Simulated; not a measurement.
# WH+ (septet): from Hartree-Fock to the top rungs at distance W1–H2 = 5.679 Å, def2-TZVP, part 2 of 2

Gaussian basis; def2-TZVP, core rule «outside noble gas», up to 4 orbitals frozen. The steps go on from the part before.

### 8 CASSCF and MRCISD+Q, 6 electrons in 7 orbitals

in.yaml reads:

```yaml
crystal:
  periodic: [false, false, false]
  atoms:
    - {symbol: W, position_ang: [0.000000, 0.000000, 0.000000]}
    - {symbol: H, position_ang: [0.000000, 0.000000, 5.679000]}
basis:
  gaussian: {orbitals: def2-TZVP}
total_charge: 1
magnetization: {spin_polarized: false, initial_magnetization: 6}
correlation: {method: fic_mrcisd_q, electrons: outside_noble_gas, active_space: {window: {electrons: 6, orbitals: 7}, shells: [{species: H, l: s, shell: 1}, {species: W, l: s, shell: 6}, {species: W, l: d, shell: 5}]}}
```

The run is started by

```console
$ dft run in.yaml --threads 1 --pin off --events-out ev --progress --plain --max-ram 2393MiB
```

The program printed, shortened:

```text
Functional definition: HF
  name "HF"
  cite "Fock, Z. Phys. 61, 126 (1930) doi:10.1007/BF01340294"
  parent pbe
[...]
630 factors; integrals over basis functions are off by at most 1.8e-7 eV
[...]
mean field -1812.18857542 eV, -66.5967018012 hartree, gradient 4.2e-6 eV, S^2 12.000000; 15 other end points of the search recorded, 0 dependent functions left out
reference -1812.18857542 eV, -66.5967018012 hartree; 10, 4 occupied and 36, 42 virtual orbitals, 630 factors
state -1812.18857542 eV, -66.5967018012 hartree
contracted CI cycle   1: correlation 0.00000000 eV, 0.0000000000 hartree, residual 8.56e0 eV
contracted CI cycle   2: correlation -1.19582803 eV, -0.0439458696 hartree, residual 7.74e-1 eV
contracted CI cycle   3: correlation -1.21045660 eV, -0.0444834596 hartree, residual 2.80e-1 eV
contracted CI cycle   4: correlation -1.21200859 eV, -0.0445404941 hartree, residual 1.16e-1 eV
contracted CI cycle   5: correlation -1.21212273 eV, -0.0445446886 hartree, residual 4.51e-2 eV
contracted CI cycle   6: correlation -1.21212807 eV, -0.0445448850 hartree, residual 6.90e-3 eV
contracted CI cycle   7: correlation -1.21212830 eV, -0.0445448935 hartree, residual 9.01e-4 eV
state -1812.18857542 eV, -66.5967018012 hartree; corrected -1813.42839516 eV, -66.6422643361 hartree
WARN: 1 active orbitals are nearly empty or full. The corrections depend on them more than the energy does, and are more stable in an active space without them
Total energy: -1813.42839516 eV, -66.6422643361 hartree
Checks for a lower state left out: starts, orbital_swaps
```

Wall time 6.5 s (1 thread of Arm Neoverse N1, shared host).

From the report: 4 determinants; active occupations 1.00, 1.00, 1.00, 1.00, 1.00, 1.00, 0.00. The report marks this result as in doubt.

### 9 CASSCF and NEVPT2, 6 electrons in 7 orbitals

in.yaml reads:

```yaml
crystal:
  periodic: [false, false, false]
  atoms:
    - {symbol: W, position_ang: [0.000000, 0.000000, 0.000000]}
    - {symbol: H, position_ang: [0.000000, 0.000000, 5.679000]}
basis:
  gaussian: {orbitals: def2-TZVP}
total_charge: 1
magnetization: {spin_polarized: false, initial_magnetization: 6}
correlation: {method: sc_nevpt2, electrons: outside_noble_gas, active_space: {window: {electrons: 6, orbitals: 7}, shells: [{species: H, l: s, shell: 1}, {species: W, l: s, shell: 6}, {species: W, l: d, shell: 5}]}}
```

The command is unchanged.

The program printed, shortened:

```text
Functional definition: HF
  name "HF"
  cite "Fock, Z. Phys. 61, 126 (1930) doi:10.1007/BF01340294"
  parent pbe
[...]
630 factors; integrals over basis functions are off by at most 1.8e-7 eV
[...]
mean field -1812.18857542 eV, -66.5967018012 hartree, gradient 4.2e-6 eV, S^2 12.000000; 15 other end points of the search recorded, 0 dependent functions left out
reference -1812.18857542 eV, -66.5967018012 hartree; 10, 4 occupied and 36, 42 virtual orbitals, 630 factors
state -1812.18857542 eV, -66.5967018012 hartree
state -1812.18857542 eV, -66.5967018012 hartree; corrected -1813.02896595 eV, -66.6275855834 hartree
WARN: 1 active orbitals are nearly empty or full. The corrections depend on them more than the energy does, and are more stable in an active space without them
Total energy: -1813.02896595 eV, -66.6275855834 hartree
Checks for a lower state left out: starts, orbital_swaps
```

It took 5.5 s on 1 thread of Arm Neoverse N1, shared host.

From the report: 4 determinants; active occupations 1.00, 1.00, 1.00, 1.00, 1.00, 1.00, 0.00. The report marks this result as in doubt.

### 10 Full CI

in.yaml reads:

```yaml
crystal:
  periodic: [false, false, false]
  atoms:
    - {symbol: W, position_ang: [0.000000, 0.000000, 0.000000]}
    - {symbol: H, position_ang: [0.000000, 0.000000, 5.679000]}
basis:
  gaussian: {orbitals: def2-TZVP}
total_charge: 1
magnetization: {spin_polarized: false, initial_magnetization: 6}
correlation: {method: fci, electrons: outside_noble_gas}
```

Same command.

The program printed:

```text
Functional definition: HF
  name "HF"
  cite "Fock, Z. Phys. 61, 126 (1930) doi:10.1007/BF01340294"
  parent pbe
  exchange = exact_x
  correlation = 0
630 factors; integrals over basis functions are off by at most 1.8e-7 eV
mean field evaluation 1: about -1804.3165 eV, gradient 2.3e1 eV
mean field evaluation 2: about -1804.3244 eV, gradient 2.3e1 eV
mean field evaluation 4: about -1811.8470 eV, gradient 7.3e0 eV
mean field evaluation 8: about -1812.1876 eV, gradient 4.9e-1 eV
mean field evaluation 16: about -1812.1885 eV, gradient 2.2e-6 eV
mean field evaluation 32: about -1812.1885 eV, gradient 4.6e-2 eV
mean field evaluation 64: about -1812.1886 eV, gradient 2.4e-5 eV
mean field evaluation 96: about -1812.1885 eV, gradient 1.2e-1 eV
mean field evaluation 128: about -1812.1700 eV, gradient 4.9e-1 eV
mean field evaluation 160: about -1812.1891 eV, gradient 1.6e-2 eV
mean field evaluation 192: about -1812.1886 eV, gradient 8.1e-5 eV
mean field evaluation 224: about -1812.1692 eV, gradient 4.9e-1 eV
mean field evaluation 256: about -1812.1882 eV, gradient 1.2e-2 eV
mean field evaluation 288: about -1808.0712 eV, gradient 5.4e0 eV
mean field evaluation 320: about -1812.0963 eV, gradient 3.8e0 eV
mean field evaluation 352: about -1812.1860 eV, gradient 2.4e-5 eV
mean field -1812.18857542 eV, -66.5967018012 hartree, gradient 2.2e-10 eV, S^2 12.000000; 17 other end points of the search recorded, 0 dependent functions left out
mean field evaluation 384: about -1812.3196 eV, gradient 6.3e-4 eV
mean field evaluation 416: about -1812.3205 eV, gradient 4.4e-4 eV
mean field evaluation 448: about -1812.3094 eV, gradient 1.7e0 eV
mean field evaluation 480: about -1812.3203 eV, gradient 2.2e-1 eV
mean field evaluation 512: about -1812.3197 eV, gradient 1.3e-3 eV
mean field evaluation 544: about -1812.3187 eV, gradient 1.9e-1 eV
mean field evaluation 576: about -1806.9960 eV, gradient 5.7e-1 eV
determinant -1812.18857542 eV, -66.5967018012 hartree, with singles and doubles -1813.41101134 eV, -66.6416254926 hartree
determinant -1812.18854689 eV, -66.5967007529 hartree, with singles and doubles -1813.41099308 eV, -66.6416248216 hartree
determinant -1812.18848441 eV, -66.5966984565 hartree, with singles and doubles -1813.41092479 eV, -66.6416223118 hartree
determinant -1812.18601641 eV, -66.5966077594 hartree, with singles and doubles -1813.40959190 eV, -66.6415733292 hartree
determinant -1812.18857542 eV, -66.5967018012 hartree, with singles and doubles -1813.41091607 eV, -66.6416219914 hartree
determinant -1812.18854689 eV, -66.5967007529 hartree, with singles and doubles -1813.41088774 eV, -66.6416209506 hartree
determinant -1812.18848441 eV, -66.5966984565 hartree, with singles and doubles -1813.41082840 eV, -66.6416187697 hartree
determinant -1812.18601641 eV, -66.5966077594 hartree, with singles and doubles -1813.40945645 eV, -66.6415683513 hartree
4 core orbitals not correlated: weight in the atoms' cores, before any rotation towards them, 1.000 or more for the frozen orbitals, at most 0.000 for the correlated occupied ones
reference -1812.18857542 eV, -66.5967018012 hartree; 6, 0 occupied and 36, 42 virtual orbitals, 630 factors
Error: with vectors over 1315038 determinants and the model space of their search the run needs 4.45 GiB of the host's memory, and 2.33 GiB are given
refused for memory
```

Run time: 14 s. Hardware: 1 thread of Arm Neoverse N1, shared host; peak memory 0.35 GiB.

The run was refused for memory; it gives no energy for the table.

### 11 Full CI in the symmetry of the determinant

in.yaml, as its differences from that of step 10:

```diff
@@ -6,3 +6,3 @@
 basis:
-  gaussian: {orbitals: def2-TZVP}
+  gaussian: {orbitals: def2-TZVP, occupation: {up: {"A1": 5, "A2": 1, "B1": 2, "B2": 2}, down: {"A1": 2, "B1": 1, "B2": 1}}}
 total_charge: 1
```

The command is unchanged.

The program printed:

```text
Functional definition: HF
  name "HF"
  cite "Fock, Z. Phys. 61, 126 (1930) doi:10.1007/BF01340294"
  parent pbe
  exchange = exact_x
  correlation = 0
630 factors; integrals over basis functions are off by at most 1.8e-7 eV
mean field evaluation 1: about -1804.3165 eV, gradient 2.3e1 eV
mean field evaluation 2: about -1806.9257 eV, gradient 5.0e0 eV
mean field evaluation 4: about -1812.1359 eV, gradient 3.8e0 eV
mean field evaluation 8: about -1812.1860 eV, gradient 2.5e-3 eV
mean field evaluation 16: about -1812.1886 eV, gradient 1.2e-1 eV
mean field -1812.18857542 eV, -66.5967018012 hartree, gradient 3.2e-7 eV, S^2 12.000000; 0 other end points of the search recorded, 0 dependent functions left out
mean field evaluation 32: about -1812.3196 eV, gradient 2.5e-3 eV
mean field evaluation 64: about -1812.3205 eV, gradient 3.2e-4 eV
mean field evaluation 96: about -1812.3203 eV, gradient 1.4e-2 eV
mean field evaluation 128: about -1812.3205 eV, gradient 1.8e-3 eV
mean field evaluation 160: about -1812.3197 eV, gradient 2.3e-3 eV
mean field evaluation 192: about -1812.3191 eV, gradient 2.0e-1 eV
mean field evaluation 224: about -1807.1764 eV, gradient 6.5e-1 eV
4 core orbitals not correlated: weight in the atoms' cores, before any rotation towards them, 1.000 or more for the frozen orbitals, at most 0.000 for the correlated occupied ones
reference -1812.18857542 eV, -66.5967018012 hartree; 6, 0 occupied and 36, 42 virtual orbitals, 630 factors
Error: with vectors over 1315038 determinants and the model space of their search the run needs 4.43 GiB of the host's memory, and 2.33 GiB are given
refused for memory
```

Wall time 6 s (1 thread of Arm Neoverse N1, shared host); peak memory 0.36 GiB.

The run was refused for memory; it gives no energy for the table.

### 12 How many determinants matter

Natural occupations of the CASSCF valence state about the gap (report; correlated orbitals 1 to 7): 1.000, 1.000, 1.000, 1.000, 1.000, 1.000, 0.000. The count of effectively unpaired electrons, Σ n²(2 − n)², is 6.00; a single determinant of this spin has 6.

### 13 Misses and costs

No level here is safe as a reference; RCCSDT(Q) serves as a yardstick only. Rows without a time come out of other runs: HF, MP2 and CCSD of CCSD(T), CCSDT of CCSDT(Q), CASSCF and MRCISD of the multireference runs.

Differences are taken before rounding.

```tsv
method	energy from the lowest RHF (meV)	from RCCSDT(Q) (meV)	time
RHF	0.0	+1236.2	
UHF	-132.0	+1104.2	
RMP2	-1027.2	+209.1	
UMP2	-1152.4	+83.9	
CISD	-1212.1	+24.1	6 s
RCCSD	-1225.7	+10.5	
UCCSD	-1350.0	-113.8	
RCCSD(T)	-1233.7	+2.5	14 s
UCCSD(T)	-1357.9	-121.7	13 s
RCCSDT	-1235.9	+0.3	
UCCSDT	-1360.0	-123.8	
RCCSDT(Q)	-1236.2	0	27 s
UCCSDT(Q)	-1360.4	-124.1	23 s
CASSCF valence	0.0	+1236.2	
NEVPT2 valence	-840.4	+395.8	5.5 s
MRCISD valence	-1212.1	+24.1	
MRCISD+Q valence	-1239.8	-3.6	6.5 s
```

Among the levels timed on like hardware and quicker than the yardstick, those that no quicker one beats, quickest first: NEVPT2 valence (5.5 s, +395.8 meV); CISD (6 s, +24.1 meV); MRCISD+Q valence (6.5 s, -3.6 meV); RCCSD(T) (14 s, +2.5 meV).


### 14 Summary of results

This closing draws on all 2 parts.

| quantity | value |
| --- | --- |
| RCCSDT(Q) below the RHF energy | -1.2362 eV |
| RMP2 from RCCSDT(Q) | +209.1 meV |
| UMP2 from RCCSDT(Q) | +83.9 meV |
| RCCSD from RCCSDT(Q) | +10.5 meV |
| RCCSD(T) from RCCSDT(Q) | +2.5 meV |
| UCCSD(T) from RCCSDT(Q) | -121.7 meV |
| UCCSDT(Q) from RCCSDT(Q) | -124.1 meV |
| NEVPT2 valence from RCCSDT(Q) | +395.8 meV |
| MRCISD+Q valence from RCCSDT(Q) | -3.6 meV |
| T1 diagnostic | 0.004 |
| effectively unpaired electrons | 6.00 |

What this shows: RCCSD(T) misses by +2.5 meV, 0.2 % of the correlation energy. CCSD(T) misses by +2.5 meV on the restricted determinant and by -121.7 meV on the unrestricted one; the two need not hold the same state or core. One determinant dominates.
